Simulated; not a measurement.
# YSiNi4: elastic constants, part 4 of 4

The task, for YSiNi4: relax the cell, relax to small forces and stress and compute the elastic constants.

DFT PBEsol, scalar-relativistic, plane waves, PAW.

### Step 5. Strained cells: the elastic tensor

input.yaml reads:

```yaml
crystal:
  lattice:
    - [2.4964029723, -4.0475768174, 0.0]
    - [2.4964029723, 4.0475768174, 0.0]
    - [0.0, 0.0, 3.9038343725]
  atoms:
    - { symbol: "Y", position: [0.0, 0.0, 0.0] }
    - { symbol: Si, position: [0.5, 0.5, 0.5] }
    - { symbol: Ni, position: [0.3406726938, 0.6593273062, 0.0] }
    - { symbol: Ni, position: [0.6593273062, 0.3406726938, 0.0] }
    - { symbol: Ni, position: [0.5, 0.0, 0.5] }
    - { symbol: Ni, position: [0.0, 0.5, 0.5] }
basis:
  ecutwfc: 420
kpoints:
  mp_grid: { grid: [8, 8, 10] }
hamiltonian:
  xc: pbesol
scf:
  occupations: { method: fermi_dirac, width: 0.15 }
output:
  forces: true
  stress: true
  eigenvalues: true
elastic:
  mode: relaxed_ion
  amplitude: 0.005
  stencil: two_point
```

The run is started by

```
$ dft run input.yaml --threads 2 --pin off --max-ram 5120MiB --backend cpu --events-out ev --progress --plain --runs-dir out
```

Output:

```text
Warning: RAYON_NUM_THREADS=2 ignored (pool sized by the plan → 2); use --threads N
band count auto-derived: 56 (N_el = 87.0; filled up to band 44; 53 by the electrons, moments and atoms)
Engine: dft, aarch64-unknown-linux-gnu
Pseudopotentials: kind: paw
Pseudopotential: Y, paw, valence charge 11, recommended cutoff 420 eV (normal), Y.paw
Pseudopotential: Si, paw, valence charge 4, recommended cutoff 420 eV (normal), Si.paw
Pseudopotential: Ni, paw, valence charge 18, recommended cutoff 420 eV (normal), Ni.paw
Functional definition: PBEsol
  exchange = pbesol_x
  correlation = pbesol_c
Crystal: 6 atoms, lattice volume = 78.892 Å³
Basis set: ecut = 420 eV, 1557 PW (Γ), exchange–correlation on 64×64×54 points (8 copies of the dense FFT grid, shifted against one another)
Bands: 56, of which v1, the nominal top of the filled ones, is band 44 counted from 1 (43 counted from 0)
Symmetry: 8 space group operations
Space group: Cmmm (ITA 65), of the structure as read, at distance tolerance 4.3e-5 Å
k-points: 126 of 640
Non-local potential: Y, projectors of the file, l = 0: 3, l = 1: 2, l = 2: 2, l = 3: 1
Non-local potential: Si, projectors of the file, l = 0: 2, l = 1: 2, l = 2: 2
Non-local potential: Ni, projectors of the file, l = 0: 3, l = 1: 2, l = 2: 3, l = 3: 1
PAW form: soft (Blöchl's): semilocal exchange-correlation on the pseudo side does not see the compensation charge
PAW frozen core: Y, regenerated for the run's functional, and the local potential with it (the file was generated under x = pbe(κ = 0.804, μ = 0.2195149727645171), c = pbe(β = 0.06672455060314922))
PAW frozen core: Si, regenerated for the run's functional, and the local potential with it (the file was generated under x = pbe(κ = 0.804, μ = 0.2195149727645171), c = pbe(β = 0.06672455060314922))
PAW frozen core: Ni, regenerated for the run's functional, and the local potential with it (the file was generated under x = pbe(κ = 0.804, μ = 0.2195149727645171), c = pbe(β = 0.06672455060314922))
PAW one-centre angular grid: Y, 590 points (default); XC on 64 Gauss nodes
PAW one-centre angular grid: Si, 110 points (default); XC on 64 Gauss nodes
PAW one-centre angular grid: Ni, 590 points (default); XC on 64 Gauss nodes
Initial density: superposition of atomic densities (neutral atoms: chi_scale 0, normalization atom), corrected by the library's trained network
Initial wavefunctions: pseudopotential atomic-orbital guess
Functional: x = pbesol(κ = 0.804, μ = 0.12345679012345678), c = pbesol(β = 0.046)
SCF iter   1: F=—  HF=-27640.507511 eV  |F-HF|=—  |Δ(HF+E_count)|=         —  Δρ=2.64e-2  dr2=3.64e-1  ethr=1.77e-3  ⟨swp⟩=5.4  Hψ=25582  notcnv=0  defer=47
preconditioner: auto → Kerker (q_TF=auto, 2.773 Å⁻¹)  [metal: Δε(μ)=0.009 eV  Ē_g=9.494 eV  σ=0.150 eV  W_gap=0.02  n_scr=26 (ndim 8)  ℏωp=30.4 eV  f_vac=0.000  D(μ)=3.94/eV (n_scr^D=34)]
SCF iter   2: F=—  HF=-27640.469752 eV  |F-HF|=—  |Δ(HF+E_count)|=   3.78e-2  Δρ=7.59e-3  dr2=3.93e-2  ethr=4.18e-4  ⟨swp⟩=2.0  Hψ=9055  notcnv=0  defer=174
SCF iter   3: F=—  HF=-27640.465667 eV  |F-HF|=—  |Δ(HF+E_count)|=   4.08e-3  Δρ=1.96e-3  dr2=4.62e-3  ethr=4.51e-5  ⟨swp⟩=1.2  Hψ=6891  notcnv=0  defer=174
SCF iter   4: F=—  HF=-27640.464947 eV  |F-HF|=—  |Δ(HF+E_count)|=   7.20e-4  Δρ=3.92e-4  dr2=3.00e-4  ethr=5.31e-6  ⟨swp⟩=1.8  Hψ=7300  notcnv=0  defer=174
SCF iter   5: F=—  HF=-27640.464884 eV  |F-HF|=—  |Δ(HF+E_count)|=   6.30e-5  Δρ=1.65e-4  dr2=2.61e-5  ethr=3.45e-7  ⟨swp⟩=2.0  Hψ=10662  notcnv=0  defer=174
SCF iter   6: F=—  HF=-27640.464871 eV  |F-HF|=—  |Δ(HF+E_count)|=   1.35e-5  Δρ=6.16e-5  dr2=2.98e-6  ethr=3.00e-8  ⟨swp⟩=2.3  Hψ=10101  notcnv=0  defer=174
SCF iter   7: F=—  HF=-27640.464871 eV  |F-HF|=—  |Δ(HF+E_count)|=   6.54e-8  Δρ=1.53e-5  dr2=1.61e-7  ethr=3.43e-9  ⟨swp⟩=2.3  Hψ=10666  notcnv=0  defer=174
SCF iter   8: F=—  HF=-27640.464871 eV  |F-HF|=—  |Δ(HF+E_count)|=   1.97e-8  Δρ=5.28e-6  dr2=1.68e-8  ethr=1.85e-10  ⟨swp⟩=2.3  Hψ=11208  notcnv=0  defer=174
SCF iter   9: F=—  HF=-27640.464871 eV  |F-HF|=—  |Δ(HF+E_count)|=   3.46e-9  Δρ=2.22e-6  dr2=3.23e-9  ethr=1.93e-11  ⟨swp⟩=2.0  Hψ=9616  notcnv=0  defer=174
SCF iter  10: F=—  HF=-27640.464871 eV  |F-HF|=—  |Δ(HF+E_count)|=  3.78e-10  Δρ=4.44e-7  dr2=1.60e-10  ethr=3.71e-12  ⟨swp⟩=1.0  Hψ=6838  notcnv=0  defer=174
SCF iter  11: F=—  HF=-27640.464871 eV  |F-HF|=—  |Δ(HF+E_count)|=  2.55e-11  Δρ=1.06e-7  dr2=1.06e-11  ethr=1.84e-13 (applied; sched 1.00e-12)  ⟨swp⟩=2.4  Hψ=11346  notcnv=0  defer=218
SCF iter  12: F=—  HF=-27640.464871 eV  |F-HF|=—  |Δ(HF+E_count)|=  3.64e-12  Δρ=5.30e-8  dr2=1.60e-12  ethr=1.22e-14 (applied; sched 1.00e-12)  ⟨swp⟩=2.1  Hψ=10257  notcnv=0  defer=218
SCF iter  13: F=—  HF=-27640.464871 eV  |F-HF|=—  |Δ(HF+E_count)|=  3.64e-12  Δρ=2.37e-8  dr2=4.39e-13  ethr=1.84e-15 (applied; sched 1.00e-12)  ⟨swp⟩=2.2  Hψ=9693  notcnv=0  defer=218
SCF iter  14: F=-27640.464871 eV  HF=-27640.464871 eV  |F-HF|=0.00e0  |Δ(HF+E_count)|=  3.64e-12  Δρ=4.94e-9  dr2=1.80e-14  ethr=1.00e-12  ⟨swp⟩=7.8  Hψ=28813  notcnv=0
SCF 1 converged in 14 iterations: F = -27640.464871 eV  dr2 = 1.80e-14
relax step   1: F+E_penalty+E_count = -27640.46487060 eV  Δ(F+E_penalty+E_count) = +0.000e0 eV  max|allowed force component| = 1.860e-4 eV/Å  Δτ_max = 0.0000 Å  (14 SCF iters, accepted)
[... from here on, the SCF cycles and remarks between the steps are left out, and one step in 2 is shown ...]
relax step   2: F+E_penalty+E_count = -27640.46487061 eV  Δ(F+E_penalty+E_count) = -2.197e-9 eV  max|allowed force component| = 1.166e-4 eV/Å  Δτ_max = 0.0000 Å  (9 SCF iters, accepted)
relax step   1: F+E_penalty+E_count = -27640.46325989 eV  Δ(F+E_penalty+E_count) = +0.000e0 eV  max|allowed force component| = 1.239e-2 eV/Å  Δτ_max = 0.0000 Å  (14 SCF iters, accepted)
relax step   3: F+E_penalty+E_count = -27640.46327584 eV  Δ(F+E_penalty+E_count) = -3.092e-10 eV  max|allowed force component| = 1.241e-7 eV/Å  Δτ_max = 0.0000 Å  (10 SCF iters, accepted)
relax step   2: F+E_penalty+E_count = -27640.46331851 eV  Δ(F+E_penalty+E_count) = -1.495e-5 eV  max|allowed force component| = 7.240e-5 eV/Å  Δτ_max = 0.0012 Å  (10 SCF iters, accepted)
relax step   1: F+E_penalty+E_count = -27640.46306213 eV  Δ(F+E_penalty+E_count) = +0.000e0 eV  max|allowed force component| = 1.673e-2 eV/Å  Δτ_max = 0.0000 Å  (14 SCF iters, accepted)
relax step   3: F+E_penalty+E_count = -27640.46309029 eV  Δ(F+E_penalty+E_count) = -3.730e-8 eV  max|allowed force component| = 2.028e-6 eV/Å  Δτ_max = 0.0001 Å  (12 SCF iters, accepted)
relax step   2: F+E_penalty+E_count = -27640.46311404 eV  Δ(F+E_penalty+E_count) = -2.748e-5 eV  max|allowed force component| = 1.047e-3 eV/Å  Δτ_max = 0.0016 Å  (11 SCF iters, accepted)
relax step   1: F+E_penalty+E_count = -27640.46286507 eV  Δ(F+E_penalty+E_count) = +0.000e0 eV  max|allowed force component| = 3.470e-3 eV/Å  Δτ_max = 0.0000 Å  (15 SCF iters, accepted)
relax step   3: F+E_penalty+E_count = -27640.46286631 eV  Δ(F+E_penalty+E_count) = -3.529e-10 eV  max|allowed force component| = 5.554e-8 eV/Å  Δτ_max = 0.0000 Å  (10 SCF iters, accepted)
relax step   2: F+E_penalty+E_count = -27640.46293159 eV  Δ(F+E_penalty+E_count) = -1.269e-6 eV  max|allowed force component| = 1.143e-4 eV/Å  Δτ_max = 0.0004 Å  (9 SCF iters, accepted)
relax step   1: F+E_penalty+E_count = -27640.46446203 eV  Δ(F+E_penalty+E_count) = +0.000e0 eV  max|allowed force component| = 7.791e-3 eV/Å  Δτ_max = 0.0000 Å  (12 SCF iters, accepted)
relax step   3: F+E_penalty+E_count = -27640.46446657 eV  Δ(F+E_penalty+E_count) = -7.776e-8 eV  max|allowed force component| = 8.516e-8 eV/Å  Δτ_max = 0.0001 Å  (11 SCF iters, accepted)
relax step   2: F+E_penalty+E_count = -27640.46446657 eV  Δ(F+E_penalty+E_count) = -4.537e-6 eV  max|allowed force component| = 1.259e-4 eV/Å  Δτ_max = 0.0006 Å  (8 SCF iters, accepted)
relax step   1: F+E_penalty+E_count = -27640.46428925 eV  Δ(F+E_penalty+E_count) = +0.000e0 eV  max|allowed force component| = 4.319e-4 eV/Å  Δτ_max = 0.0000 Å  (12 SCF iters, accepted)
relax step   1: F+E_penalty+E_count = -27640.46428925 eV  Δ(F+E_penalty+E_count) = +0.000e0 eV  max|allowed force component| = 4.319e-4 eV/Å  Δτ_max = 0.0000 Å  (12 SCF iters, accepted)
relax step   3: F+E_penalty+E_count = -27640.46428926 eV  Δ(F+E_penalty+E_count) = -7.658e-9 eV  max|allowed force component| = 1.851e-8 eV/Å  Δτ_max = 0.0000 Å  (12 SCF iters, accepted)
relax step   2: F+E_penalty+E_count = -27640.46445363 eV  Δ(F+E_penalty+E_count) = -5.182e-6 eV  max|allowed force component| = 5.265e-3 eV/Å  Δτ_max = 0.0004 Å  (9 SCF iters, accepted)
relax step   1: F+E_penalty+E_count = -27640.46444845 eV  Δ(F+E_penalty+E_count) = +0.000e0 eV  max|allowed force component| = 7.398e-3 eV/Å  Δτ_max = 0.0000 Å  (13 SCF iters, accepted)
relax step   3: F+E_penalty+E_count = -27640.46445895 eV  Δ(F+E_penalty+E_count) = -5.317e-6 eV  max|allowed force component| = 6.537e-6 eV/Å  Δτ_max = 0.0010 Å  (9 SCF iters, accepted)
[... 19 lines left out ...]
SCF 51 converged in 14 iterations: F = -27640.464459 eV  dr2 = 3.81e-19
SCF converged after 14 iterations
Free energy (F): -27640.464871 eV
Harris-Foulkes:  -27640.464871 eV  (|F-HF|=0.00e0)
Internal energy: -27640.175063 eV  (E = F + TS)
E sigma→0 (E₀):  -27640.319967 eV
Entropy (-TS):   -0.289808 eV (-48.301 meV/atom)
Fermi energy:    15.851082 eV
--- Per-component energies (eV) ---
  E_band       = -1306.428535
  E_kinetic    = 1491.945395
  E_local      = -17546.596615  (includes V_loc(G=0)·N_el)
  E_nonlocal   = 2622.586555
  E_hartree    = 7486.160014
  E_xc         = -570.584936
  E_vxc        = -690.643346  (∫ρ·V_xc dr)
  E_paw        = -9654.561666  (= ΣΔE_a)
  E_vpaw       = -2156.042510  (= ΣTr[D̂ρ^β])
  E_aug_tail   = 0.001958  (compensation charges beyond the density's cutoff)
  E_ewald      = -11470.095257
  E_core_change = 0.969489  (= ΣΔE_core)
  E_smearing   = -0.289808  (= −TS)
  E_closure    = 0.000000  (closes the sum)
  Σ components = -27640.464871   (vs F -27640.464871, Δ=0.00e0)
--- Forces (eV/Å), atoms counted from 1 ---
  atom   1  Y      0.00000000     0.00000000     0.00000000
  atom   2  Si    -0.00000000     0.00000000     0.00000000
  atom   3  Ni     0.00000000     0.00000011    -0.00000000
  atom   4  Ni    -0.00000000    -0.00000011     0.00000000
  atom   5  Ni     0.00000000     0.00000000     0.00000000
  atom   6  Ni    -0.00000000     0.00000000     0.00000000
  max |Σ_I F_I| component: 6.31e-30 eV/Å
--- Stress (GPa, compression-positive) ---
        0.001255       0.000000      -0.000000
        0.000000      -0.002174      -0.000000
       -0.000000      -0.000000       0.005034
  P = ⅓ Tr σ = 0.0014 GPa (0.014 kbar)
--- Band table (eV; the first three rows and the last of 126) ---
[... 4 lines left out ...]
--- Elastic constants: 6 strain directions × 2 members + reference (group order 8) ---
  dense FFT box of the reference and of every strained cell: 32×32×27
  strains applied: 11, 22, 33, 23, 13, 12; error gains: componentwise 1.00 (the most a stress slope's error grows in a printed constant), spectral 1.00 (1 for all six strains in a standard setting)
  reference relaxed by the batch: 3 steps; max|allowed force component| 1.86e-4 eV/Å at the deck's positions, 1.08e-7 at the last accepted step, 1.09e-7 by the solve of record
  largest displacement 1.9e-5 Å; the constants are those of the deck's cell at these positions:
  atoms:
    - { symbol: Y, position: [2.589813811616351e-38, 2.5898138119262694e-38, 0.0] }
    - { symbol: Si, position: [0.49999999999999994, 0.49999999999999994, 0.5] }
    - { symbol: Ni, position: [0.340670297273271, 0.6593297027267289, -5.85844990010483e-35] }
    - { symbol: Ni, position: [0.6593297027267289, 0.340670297273271, 5.85844990010483e-35] }
    - { symbol: Ni, position: [0.5, -2.7755575615628914e-17, 0.5] }
    - { symbol: Ni, position: [-2.7755575615628914e-17, 0.5, 0.5] }
  C = ∂σ_k/∂η_j (tension-positive GPa; Voigt order 11 22 33 23 13 12):
       255.862    103.367    116.526     -0.000      0.000      0.000
       103.359    287.713    117.036     -0.000      0.000      0.000
       116.521    117.048    320.476      0.000      0.000     -0.000
        -0.000      0.000     -0.000     65.925      0.000     -0.000
        -0.000     -0.000     -0.000      0.000     94.528     -0.000
        -0.000      0.000      0.000      0.000      0.000     67.158
  reference stress σ⁰ (GPa):     -0.001      0.002     -0.005      0.000      0.000     -0.000
  C* (energy form; C + prestress term) asymmetry max|C*_kj − C*_jk| = 8.745e-3 GPa — a small one proves nothing (zero by symmetry where the batch's group is 432, −43m or m−3m); a large one is finite-difference/SCF noise where every solve meets its electron count
  moduli (Voigt/Reuss/Hill, GPa): K = 170.88/168.89/169.89   G = 80.66/78.57/79.62   E = 206.58   ν = 0.297
  mechanically stable: yes (min eigenvalue of sym C = 65.92 GPa)
  the stresses are not corrected for the forces that the relaxations left standing (`elastic.f_tol`)
  strain η (Voigt 11):  stress-route row diagonal C_11 = 255.86 GPa, energy-path curvature d²(F+E_count+ΔE)/dδ²/Ω₀ = 255.77 GPa
         δ    σ_11 (GPa)             F (eV)   n_scf  n_hpsi   n_pw
    -5.000e-3      -1.3060      -27640.4632758      14  139893   1558   relax 3 steps, max|allowed force component| 1.24e-7 eV/Å
     5.000e-3       1.2526      -27640.4633185      14  139852   1578   relax 3 steps, max|allowed force component| 1.81e-7 eV/Å
  strain η (Voigt 22):  stress-route row diagonal C_22 = 287.71 GPa, energy-path curvature d²(F+E_count+ΔE)/dδ²/Ω₀ = 287.68 GPa
         δ    σ_22 (GPa)             F (eV)   n_scf  n_hpsi   n_pw
    -5.000e-3      -1.4612      -27640.4630903      14  140230   1555   relax 3 steps, max|allowed force component| 2.03e-6 eV/Å
     5.000e-3       1.4160      -27640.4631142      14  140346   1570   relax 3 steps, max|allowed force component| 3.57e-6 eV/Å
  strain η (Voigt 33):  stress-route row diagonal C_33 = 320.48 GPa, energy-path curvature d²(F+E_count+ΔE)/dδ²/Ω₀ = 320.40 GPa
         δ    σ_33 (GPa)             F (eV)   n_scf  n_hpsi   n_pw
    -5.000e-3      -1.6341      -27640.4628663      14  139872   1554   relax 3 steps, max|allowed force component| 5.55e-8 eV/Å
     5.000e-3       1.5707      -27640.4629316      14  139813   1574   relax 3 steps, max|allowed force component| 5.21e-8 eV/Å
  strain η (Voigt 23):  stress-route row diagonal C_44 = 65.92 GPa, energy-path curvature d²(F+E_count+ΔE)/dδ²/Ω₀ = 65.92 GPa
         δ    σ_23 (GPa)             F (eV)   n_scf  n_hpsi   n_pw
    -5.000e-3      -0.3296      -27640.4644666      14  206299   1564   relax 3 steps, max|allowed force component| 8.52e-8 eV/Å
     5.000e-3       0.3296      -27640.4644666      14  206295   1564   relax 3 steps, max|allowed force component| 3.08e-7 eV/Å
  strain η (Voigt 13):  stress-route row diagonal C_55 = 94.53 GPa, energy-path curvature d²(F+E_count+ΔE)/dδ²/Ω₀ = 94.46 GPa
         δ    σ_13 (GPa)             F (eV)   n_scf  n_hpsi   n_pw
    -5.000e-3      -0.4726      -27640.4642893      14  206401   1566   relax 2 steps, max|allowed force component| 1.41e-7 eV/Å
     5.000e-3       0.4726      -27640.4642893      14  206428   1566   relax 3 steps, max|allowed force component| 1.85e-8 eV/Å
  strain η (Voigt 12):  stress-route row diagonal C_66 = 67.16 GPa, energy-path curvature d²(F+E_count+ΔE)/dδ²/Ω₀ = 67.15 GPa
         δ    σ_12 (GPa)             F (eV)   n_scf  n_hpsi   n_pw
    -5.000e-3      -0.3358      -27640.4644589      14  226496   1566   relax 3 steps, max|allowed force component| 6.54e-6 eV/Å
     5.000e-3       0.3358      -27640.4644589      14  226488   1566   relax 3 steps, max|allowed force component| 6.54e-6 eV/Å
```

It took 18 min on 2 threads of Arm Neoverse V2, shared host; peak memory 1 GiB.

Derived from the tensor and the density, 7.404 g/cm³, with v_l = √((B+4G/3)/ρ), v_t = √(G/ρ), v_m = [(2/v_t³+1/v_l³)/3]^(−1/3) and Θ = (ħ/k_B)·v_m·(6π²n/V)^(1/3):

| quantity | value |
| --- | --- |
| bulk modulus B | 169.9 GPa |
| shear modulus G | 79.6 GPa |
| B/G | 2.13 |
| universal anisotropy index | 0.14 |
| sound speeds v_l, v_t | 6106, 3279 m/s |
| Debye temperature Θ | 462 K |

Young's modulus by Cartesian direction:

| direction | E (GPa) |
| --- | --- |
| (1, 0, 0) | 198 |
| (0, 1, 0) | 228 |
| (0, 0, 1) | 248 |
| (1, 1, 0) | 183 |
| (1, 0, 1) | 237 |
| (0, 1, 1) | 188 |
| (1, 1, 1) | 193 |

### Step 6. Outcome

This closing draws on all 4 parts. Changes of volume or cell count from the first structure of part 1.

| quantity | value |
| --- | --- |
| relaxed cell (conventional) | a = 4.993 Å, b = 8.095 Å, c = 3.904 Å, α = 90.00°, β = 90.00°, γ = 90.00° |
| space group (0.01 Å) | Cmmm (No. 65) |
| volume | 13.15 Å³/atom |
| formation energy (elements from runs with the same settings, not shown) | -0.64 eV/atom |
| C11, C12, C44 (relaxed-ion) | 256, 103, 66 GPa |
| C33, C13, C66 (relaxed-ion) | 320, 117, 67 GPa |
| B, G, E (Hill) (relaxed-ion) | 170, 80, 207 GPa |
| Poisson ratio (relaxed-ion) | 0.30 |
| Debye temperature | 462 K |

What this shows: The cell shrank by 1.1 % in volume on relaxing. The tensor is positive definite (least eigenvalue 66 GPa), so the crystal resists every homogeneous strain. B/G = 2.13 lies over 1.75, which by Pugh's rule of thumb suggests ductile behaviour; Young's modulus ranges from about 182 to 248 GPa with direction. Spin polarisation is off in the runs that give these values; a magnetic solution could lie lower.
